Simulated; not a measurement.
# YMn2: a series of runs, part 2 of 2

Aim: follow a series of runs on YMn2 and read the state that each reaches.

DFT PBE, scalar-relativistic, plane waves, PAW. Earlier steps stand in the parts before.

## (3) Volume 18.737 Å³/atom

File input.yaml:

```yaml
crystal:
  lattice:
    - [0.0, 3.8306545801, 3.8306545801]
    - [3.8306545801, 0.0, 3.8306545801]
    - [3.8306545801, 3.8306545801, 0.0]
  atoms:
    - { symbol: "Y", position: [0.0, 0.0, 0.0] }
    - { symbol: "Y", position: [0.25, 0.25, 0.25] }
    - { symbol: Mn, position: [0.625, 0.625, 0.625], spin: 3.42 }
    - { symbol: Mn, position: [0.125, 0.625, 0.625], spin: 3.42 }
    - { symbol: Mn, position: [0.625, 0.625, 0.125], spin: 3.42 }
    - { symbol: Mn, position: [0.625, 0.125, 0.625], spin: 3.42 }
basis:
  ecutwfc: 420
  ecutrho_ratio: 4
kpoints:
  mp_grid: { grid: [10, 10, 10] }
hamiltonian:
  xc: pbe
scf:
  occupations: { method: gaussian, width: 0.05 }
output:
  forces: true
  stress: true
  eigenvalues: true
  populations: true
magnetization:
  spin_polarized: true
```

Command:

```bash
$ dft run input.yaml --threads 4 --pin off --max-ram 10240MiB --backend cpu --events-out ev --progress --plain --runs-dir out
```

The log of the run:

```text
Warning: RAYON_NUM_THREADS=4 ignored (pool sized by the plan → 4); use --threads N
Engine: dft, aarch64-unknown-linux-gnu
Pseudopotentials: kind: paw
Pseudopotential: Y, paw, valence charge 11, recommended cutoff 420 eV (normal), Y.paw
Pseudopotential: Mn, paw, valence charge 15, recommended cutoff 420 eV (normal), Mn.paw
Functional definition: PBE
  parameter kappa = 0.804
  parameter beta = 0.06672455060314922
  exchange = pbe_x(kappa = kappa, mu = beta*pi^2/3)
  correlation = pbe_c(beta = beta)
Crystal: 6 atoms, lattice volume = 112.421 Å³
Basis set: ecut = 420 eV, 2133 PW (Γ), exchange–correlation on 80×80×80 points (8 copies of the dense FFT grid, shifted against one another)
Bands: 58, of which v1, the nominal top of the filled ones, is band 41 counted from 1 (40 counted from 0)
Symmetry: 48 space group operations
Space group: Fd-3m (ITA 227), of the structure as read, at distance tolerance 4.8e-5 Å
Magnetic group: BNS 227.128 (UNI 1630), of the structure as read, at distance tolerance 4.8e-5 Å
k-points: 47 of 1000
Non-local potential: Y, projectors of the file, l = 0: 3, l = 1: 2, l = 2: 2, l = 3: 1
Non-local potential: Mn, projectors of the file, l = 0: 3, l = 1: 2, l = 2: 3, l = 3: 1
PAW form: soft (Blöchl's): semilocal exchange-correlation on the pseudo side does not see the compensation charge
PAW one-centre angular grid: Y, 590 points (default); XC on 64 Gauss nodes
PAW one-centre angular grid: Mn, 590 points (default); XC on 64 Gauss nodes
Initial density: superposition of atomic densities (chi_scale 0.1, normalization cell)
Starting moments: Σ|m| = 13.68 μB on 4 of 6 sites
Initial wavefunctions: pseudopotential atomic-orbital guess
Functional: x = pbe(κ = 0.804, μ = 0.2195149727645171), c = pbe(β = 0.06672455060314922)
SCF iter   1: F=—  HF=-23293.445118 eV  |F-HF|=—  |Δ(HF+E_count)|=         —  Δρ=1.48e-1 (↑1.48e-1 ↓9.30e-2)  dr2=3.90e0  dr2_m=1.46e1  M=5.626 μB ∫|m|=6.381 μB  β_m=0.30  ethr=3.10e-3  ⟨swp⟩=5.7  Hψ=16620  notcnv=0  defer=15
Mixer restart at iter 1: flushing history
preconditioner: auto → Kerker (q_TF=auto, 2.589 Å⁻¹)  [metal: Δε(μ)=0.006 eV  Ē_g=9.344 eV  σ=0.050 eV  W_gap=0.07  n_scr=26 (ndim 8)  ℏωp=23.8 eV  f_vac=0.000  D(μ)=10.23/eV (n_scr^D=136)]
spin=Collinear: Kerker preconditioning applied to the charge; magnetization (m = ρ↑ − ρ↓) channel mixes plain (no charge-response kernel on spin).
SCF iter   2: F=—  HF=-23289.132161 eV  |F-HF|=—  |Δ(HF+E_count)|=    4.31e0  Δρ=3.30e-2 (↑3.30e-2 ↓1.46e-2)  dr2=2.04e0  dr2_m=4.16e-1  M=11.545 μB ∫|m|=12.422 μB  β_m=0.28  ethr=3.10e-3  ⟨swp⟩=2.0  Hψ=8558  notcnv=0  defer=545
SCF iter   3: F=—  HF=-23289.808071 eV  |F-HF|=—  |Δ(HF+E_count)|=   6.76e-1  Δρ=2.05e-2 (↑2.05e-2 ↓1.03e-2)  dr2=1.46e0  dr2_m=1.34e-1  M=11.307 μB ∫|m|=12.252 μB  β_m=0.64  ethr=2.49e-3  ⟨swp⟩=2.0  Hψ=6382  notcnv=0  defer=546
SCF iter   4: F=—  HF=-23290.923635 eV  |F-HF|=—  |Δ(HF+E_count)|=    1.12e0  Δρ=7.61e-3 (↑7.61e-3 ↓4.02e-3)  dr2=2.87e-1  dr2_m=1.13e-2  M=11.188 μB ∫|m|=12.759 μB  β_m=0.74  ethr=1.78e-3  ⟨swp⟩=3.0  Hψ=8835  notcnv=0  defer=554
SCF iter   5: F=—  HF=-23290.886243 eV  |F-HF|=—  |Δ(HF+E_count)|=   3.74e-2  Δρ=3.18e-2 (↑3.18e-2 ↓1.17e-2)  dr2=4.55e-1  dr2_m=4.61e-1  M=9.644 μB ∫|m|=11.816 μB  β_m=0.78  ethr=3.50e-4  ⟨swp⟩=3.1  Hψ=9541  notcnv=0  defer=545  recentre
SCF iter   6: F=—  HF=-23290.907938 eV  |F-HF|=—  |Δ(HF+E_count)|=   2.17e-2  Δρ=5.95e-3 (↑2.55e-3 ↓5.95e-3)  dr2=1.86e-2  dr2_m=1.82e-2  M=10.815 μB ∫|m|=12.977 μB  β_m=0.89  ethr=3.50e-4  ⟨swp⟩=2.8  Hψ=8396  notcnv=0  defer=545
SCF iter   7: F=—  HF=-23290.956338 eV  |F-HF|=—  |Δ(HF+E_count)|=   4.84e-2  Δρ=1.48e-2 (↑1.48e-2 ↓1.02e-2)  dr2=2.58e-2  dr2_m=1.57e-1  M=11.425 μB ∫|m|=13.620 μB  β_m=0.62  ethr=2.27e-5  ⟨swp⟩=2.5  Hψ=10148  notcnv=0  defer=545
SCF iter   8: F=—  HF=-23290.952083 eV  |F-HF|=—  |Δ(HF+E_count)|=   4.26e-3  Δρ=8.85e-3 (↑8.85e-3 ↓6.60e-3)  dr2=7.03e-3  dr2_m=6.00e-2  M=11.497 μB ∫|m|=13.814 μB  β_m=0.80  ethr=2.27e-5  ⟨swp⟩=2.0  Hψ=9205  notcnv=0  defer=545
SCF iter   9: F=—  HF=-23290.948708 eV  |F-HF|=—  |Δ(HF+E_count)|=   3.37e-3  Δρ=3.41e-3 (↑3.41e-3 ↓2.57e-3)  dr2=9.70e-4  dr2_m=9.07e-3  M=11.536 μB ∫|m|=13.957 μB  β_m=0.90  ethr=8.57e-6  ⟨swp⟩=2.0  Hψ=8776  notcnv=0  defer=542
[... 6 lines left out ...]
SCF iter  15: F=—  HF=-23290.947873 eV  |F-HF|=—  |Δ(HF+E_count)|=   6.12e-7  Δρ=1.15e-5 (↑1.15e-5 ↓1.14e-5)  dr2=6.32e-7  dr2_m=1.07e-8  M=11.537 μB ∫|m|=14.007 μB  β_m=0.94  ethr=3.29e-9  ⟨swp⟩=2.0  Hψ=7020  notcnv=0  defer=544
SCF iter  16: F=—  HF=-23290.947873 eV  |F-HF|=—  |Δ(HF+E_count)|=   1.49e-7  Δρ=1.17e-5 (↑1.17e-5 ↓5.32e-6)  dr2=3.39e-7  dr2_m=1.83e-8  M=11.537 μB ∫|m|=14.007 μB  β_m=0.97  ethr=7.70e-10  ⟨swp⟩=1.4  Hψ=5716  notcnv=0  defer=544
SCF iter  17: F=—  HF=-23290.947873 eV  |F-HF|=—  |Δ(HF+E_count)|=   3.11e-8  Δρ=1.34e-6 (↑1.34e-6 ↓9.23e-7)  dr2=3.80e-9  dr2_m=3.36e-10  M=11.537 μB ∫|m|=14.007 μB  β_m=0.98  ethr=4.13e-10  ⟨swp⟩=2.0  Hψ=6706  notcnv=0  defer=543
SCF iter  18: F=-23290.947873 eV  HF=-23290.947873 eV  |F-HF|=7.28e-12  |Δ(HF+E_count)|=  5.97e-10  Δρ=2.86e-7 (↑2.86e-7 ↓1.58e-7)  dr2=1.59e-10  dr2_m=1.43e-11  M=11.537 μB ∫|m|=14.007 μB  ethr=4.64e-12  ⟨swp⟩=8.3  Hψ=18258  notcnv=0
SCF 1 converged in 18 iterations: F = -23290.947873 eV  dr2 = 1.59e-10
Initial density: read from a saved state, or passed on in memory by an earlier SCF of this step, an earlier step, the calling program or the single point that the run made first
Starting moments: Σ|m| = 13.68 μB on 4 of 6 sites; this step starts from the density that it was given
Initial wavefunctions: those read from a saved state, or passed on in memory by an earlier step or the calling program
iter 1 solved again at ethr=1.00e-12 eV; its pass at ethr=1.22e-6 eV (dr2=1.58e-10 eV) is discarded
SCF iter   1: F=—  HF=-23290.947873 eV  |F-HF|=—  |Δ(HF+E_count)|=         —  Δρ=2.85e-7 (↑2.85e-7 ↓1.58e-7)  dr2=1.58e-10  dr2_m=1.43e-11  M=11.537 μB ∫|m|=14.007 μB  ethr=1.00e-12  ⟨swp⟩=1.0  Hψ=22439  notcnv=0
preconditioner: auto → Kerker (q_TF=auto, 2.589 Å⁻¹)  [metal: Δε(μ)=0.002 eV  Ē_g=9.617 eV  σ=0.050 eV  W_gap=0.02  n_scr=26 (ndim 8)  ℏωp=23.8 eV  f_vac=0.000  D(μ)=12.15/eV (n_scr^D=168)]
spin=Collinear: Kerker preconditioning applied to the charge; magnetization (m = ρ↑ − ρ↓) channel mixes plain (no charge-response kernel on spin).
SCF iter   2: F=—  HF=-23295.497360 eV  |F-HF|=—  |Δ(HF+E_count)|=    4.55e0  Δρ=1.45e-1 (↑1.45e-1 ↓5.58e-2)  dr2=4.66e1  dr2_m=2.32e0  M=7.688 μB ∫|m|=8.400 μB  ethr=1.22e-6  ⟨swp⟩=1.7  Hψ=29596  notcnv=0
SCF iter   3: F=—  HF=-23291.062982 eV  |F-HF|=—  |Δ(HF+E_count)|=    4.43e0  Δρ=3.46e-2 (↑3.46e-2 ↓8.87e-3)  dr2=2.30e0  dr2_m=2.05e-1  M=7.260 μB ∫|m|=8.637 μB  ethr=7.51e-6  ⟨swp⟩=2.0  Hψ=19563  notcnv=0
SCF iter   4: F=—  HF=-23290.910455 eV  |F-HF|=—  |Δ(HF+E_count)|=   1.53e-1  Δρ=3.23e-3 (↑2.12e-3 ↓3.23e-3)  dr2=2.05e-3  dr2_m=7.18e-3  M=7.401 μB ∫|m|=9.185 μB  ethr=2.36e-6  ⟨swp⟩=1.0  Hψ=17431  notcnv=0
SCF iter   5: F=—  HF=-23290.923681 eV  |F-HF|=—  |Δ(HF+E_count)|=   1.32e-2  Δρ=5.28e-4 (↑2.21e-4 ↓5.28e-4)  dr2=5.45e-4  dr2_m=2.97e-5  M=8.220 μB ∫|m|=10.115 μB  ethr=1.22e-6  ⟨swp⟩=1.1  Hψ=16227  notcnv=0
an SCF towards the filling of the open d shells in which the orbitals that avoid the neighbouring atoms hold both spins ahead of the others, with the run's symmetry operations kept, reached no lower state that the run goes on to. This is no proof of a minimum
WARN: an SCF from antiferromagnetic starting moments (0.00, 0.00, -3.42, -3.42, 3.42, 3.42 Bohr magnetons, atom by atom) was not made, by what the run has read of turns of its moments that order reads lower: the deck asks for what bars it, or types moments that do (magnetization.spin_polarized, in the input reference, names some of the keys), or the run goes by scf.lower_state_search: light, the default, which as a rule tries one only behind a close that has lost an order of both signs, or on which an open d or half-filled 4f shell of a PAW file has lost a moment that was set nearer to Hund's than to what is left; or, under a Hubbard U, one that names an f shell that the input leaves bare beside given moments, or a larger moment for a shell of low spin that is given one. standard, with a start from the atoms, tries one behind each close (in a relaxation, ahead of its steps or at their end). To set out from that order, type those moments (crystal.atoms[].spin; where shells were raised to Hund's moment, beside crystal.symmetry.detect: false) under scf.lower_state_search: light. The bands of the close that named these starting moments, or of the one ahead of a search that led to it (under cold or Methfessel-Paxton smearing those of the Gaussian ahead of it) read a cost of -678.58 meV for the turn to them, carried on from a small turn (-678.58 by the pairs of d shells alone)
SCF converged after 18 iterations
Magnetization: 11.5370 μB (46.7685 up, 35.2315 down)
Absolute magnetization: 14.0073 μB (∫|ρ↑−ρ↓|, with the PAW one-centre terms)
Spin contamination: 0.9697 ħ² per cell (⟨S²⟩ above its minimum at these occupations)
Per-site moments (μB) at R_I (Å): [(-0.373648947981286, 1.3101870316887119), (-0.3736489479812855, 1.3101870316887119), (3.082381574756363, 1.117331254863457), (3.082381574756361, 1.117331254863457), (3.082381574756364, 1.117331254863457), (3.082381574756363, 1.117331254863457)]
Free energy (F): -23290.947873 eV
Harris-Foulkes:  -23290.947873 eV  (|F-HF|=7.28e-12)
Internal energy: -23290.932685 eV  (E = F + TS)
E sigma→0 (E₀):  -23290.940279 eV
Entropy (-TS):   -0.015188 eV (-2.531 meV/atom)
Fermi energy:    13.016936 eV
--- Per-component energies (eV) ---
  E_band       = -1190.374236
  E_kinetic    = 1823.912660
  E_local      = -9972.927382  (includes V_loc(G=0)·N_el)
  E_nonlocal   = 1082.444847
  E_hartree    = 4083.735534
  E_xc         = -798.489035
  E_vxc        = -976.196395  (∫ρ·V_xc dr)
  E_paw        = -10859.819370  (= ΣΔE_a)
  E_vpaw       = -1315.079856  (= ΣTr[D̂ρ^β])
  E_aug_tail   = -0.000025  (compensation charges beyond the density's cutoff)
  E_ewald      = -8649.789913
  E_smearing   = -0.015188  (= −TS)
  E_closure    = 0.000000  (closes the sum)
  Σ components = -23290.947873   (vs F -23290.947873, Δ=0.00e0)
--- Forces (eV/Å), atoms counted from 1 ---
  atom   1  Y      0.00000000     0.00000000     0.00000000
  atom   2  Y     -0.00000000    -0.00000000    -0.00000000
  atom   3  Mn     0.00000000    -0.00000000    -0.00000000
  atom   4  Mn     0.00000000    -0.00000000    -0.00000000
  atom   5  Mn     0.00000000    -0.00000000     0.00000000
  atom   6  Mn     0.00000000    -0.00000000    -0.00000000
  max |Σ_I F_I| component: 9.25e-18 eV/Å
--- Stress (GPa, compression-positive) ---
       -0.775540       0.000000      -0.000000
        0.000000      -0.775540       0.000000
        0.000000      -0.000000      -0.775540
  P = ⅓ Tr σ = -0.7755 GPa (-7.755 kbar)
--- Band table (eV; the first three rows and the last of 94) ---
  k-point 0 ↑: bands = ["-67.2673", "-67.2343", "-67.2343", "-67.2343", "-36.0857", "-36.0687", "-36.0687", "-36.0687", "-36.0547", "-36.0547", "-35.9671", "-35.9671", "-35.9671", "-35.8406", "-35.8406", "-35.8406", "-28.7775", "-28.6659", "-8.9259", "-8.9259", "-8.9259", "-8.6182", "-8.6182", "-8.6182", "6.5184", "9.3790", "9.6422", "9.6422", "9.6422", "10.3870", "10.3870", "10.4697", "10.4697", "10.4697", "12.0000", "12.0000", "12.0000", "12.0798", "12.0798", "12.1004", "12.1004", "12.1004", "12.6716", "12.6716", "13.0103", "13.0103", "13.0103", "13.1089", "13.1089", "13.1089", "13.6394", "15.0843", "15.0843", "15.0843", "18.4277", "18.4277", "19.4030", "19.8929"]
  k-point 1 ↑: bands = ["-67.2667", "-67.2349", "-67.2343", "-67.2343", "-36.0820", "-36.0674", "-36.0672", "-36.0672", "-36.0538", "-36.0538", "-35.9691", "-35.9691", "-35.9671", "-35.8459", "-35.8413", "-35.8413", "-28.7754", "-28.6680", "-8.9294", "-8.9294", "-8.9255", "-8.6199", "-8.6144", "-8.6144", "6.6122", "9.4113", "9.6606", "9.6606", "9.6607", "10.4025", "10.4025", "10.4253", "10.4865", "10.4865", "11.9087", "11.9087", "11.9963", "12.0137", "12.0232", "12.0232", "12.0714", "12.0714", "12.6040", "12.6040", "12.9356", "12.9647", "12.9647", "13.0103", "13.3795", "13.4318", "13.4318", "15.0547", "15.0547", "15.4090", "18.3656", "18.3656", "19.5577", "19.9272"]
  k-point 2 ↑: bands = ["-67.2650", "-67.2366", "-67.2343", "-67.2343", "-36.0759", "-36.0641", "-36.0641", "-36.0590", "-36.0496", "-36.0496", "-35.9748", "-35.9748", "-35.9671", "-35.8608", "-35.8429", "-35.8429", "-28.7695", "-28.6738", "-8.9384", "-8.9384", "-8.9257", "-8.6231", "-8.6049", "-8.6049", "6.8846", "9.4666", "9.7119", "9.7119", "9.7358", "10.3052", "10.4430", "10.4430", "10.5460", "10.5460", "11.7156", "11.7156", "11.7671", "11.8117", "11.8117", "11.9865", "12.0675", "12.0675", "12.2808", "12.3936", "12.3936", "13.0102", "13.2824", "13.3139", "13.3139", "13.7750", "13.7750", "14.9733", "14.9733", "15.8920", "18.2151", "18.2151", "19.1739", "19.8688"]
  k-point 46 ↓: bands = ["-63.9274", "-63.9274", "-63.9093", "-63.9093", "-32.8054", "-32.8054", "-32.7649", "-32.7649", "-32.7285", "-32.7285", "-32.7259", "-32.7259", "-32.6905", "-32.6905", "-32.6422", "-32.6422", "-28.9150", "-28.9150", "-9.2666", "-9.2666", "-9.0295", "-9.0295", "-8.7867", "-8.7867", "9.5670", "9.5670", "10.5765", "10.5765", "11.8677", "11.8677", "12.4928", "12.4928", "12.7181", "12.7181", "13.0184", "13.0184", "13.2101", "13.2101", "13.4804", "13.4804", "13.8621", "13.8621", "14.5193", "14.5193", "15.1823", "15.1823", "15.3458", "15.3458", "15.8488", "15.8488", "16.2546", "16.2546", "16.9484", "16.9484", "17.5789", "17.5789", "17.7119", "17.7119"]
--- Löwdin populations: 6 sites ---
  site symbol       q [e]    m [muB]
     0      Y     11.2354    -0.7531
     1      Y     11.2354    -0.7531
     2     Mn     14.6779     3.2795
     3     Mn     14.6779     3.2795
     4     Mn     14.6779     3.2795
     5     Mn     14.6779     3.2795
  spilling = 0.009971 (of n_electrons = 82.000000)
```

Caution: the run may have ended on a state that is not the lowest.

Run time: 2.3 min. Hardware: 4 threads of Arm Neoverse N1, shared host; peak memory 1.8 GiB.

## (4) Results

What follows sums up all 2 parts.

| step | level | volume (Å³/atom) | pressure (GPa) | gap on the mesh (eV) | largest spin moment (μB) | time |
| --- | --- | --- | --- | --- | --- | --- |
| 2 | PBE, scalar-relativistic | 18.874 | -1.1 | metal | 3.11 | 2 min |
| 3 | PBE, scalar-relativistic | 18.737 | -0.8 | metal | 3.08 | 2.3 min |

Each row holds for the state that its run reached, which need not be the ground state, so the rows aren't joined into a trend here.
